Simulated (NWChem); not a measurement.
**SeO2 (selenium dioxide) at HF/def2-TZVP**

We compute a single-point energy of SeO2 (selenium dioxide). 

The calculation is run with NWChem 7.3.0.

7 further runs of the same task are left out: 5 that didn't finish, 2 set aside as unsound or not needed.

## (1) The molecule

SeO2 has 3 atoms, charge 0, and is taken as a singlet. As SMILES, `O=[Se]=O`. The shape is that of a PBE0-D4/def2-TZVP optimisation.

Bond lengths: O1–Se2 1.599 Å, Se2–O3 1.599 Å. Angles: O1–Se2–O3 113.8°.

## (2) The energy at HF/def2-TZVP

struct.nw

```
start struct
title "O2Se"
memory 2200 mb
charge 0
geometry units angstroms noautosym nocenter noautoz
O     0.450000   -1.291360    0.094840
Se   -0.515880   -0.067700   -0.261270
O     0.065880    1.359070    0.166440
end
basis spherical bse
O library def2-TZVP
Se library def2-TZVP
end
scf
thresh 1e-06
maxiter 80
noprint "final vectors analysis"
end
task scf energy
```

Started as:

```
$ nwchem struct.nw > struct.out
```

What values should one expect? Wanted: total energy; dipole moment.

Computed results:

Level: HF/def2-TZVP.

| quantity | value |
| --- | --- |
| total energy | -2549.53006 Eh |
| dipole moment | 3.40 D |

In words: Experiment gives 2.62 D for the dipole moment (NIST CCCBDB), so the computed value is 0.78 D (30 %) too high.

**Sources of the measured values.**

From NIST CCCBDB, for the gas: dipole moment 2.62 D.

The NWChem run behind this (3 atoms in its input) took 31 s on one thread of Intel Xeon 6975P-C (Granite Rapids). The host was shared, so the time is rough.
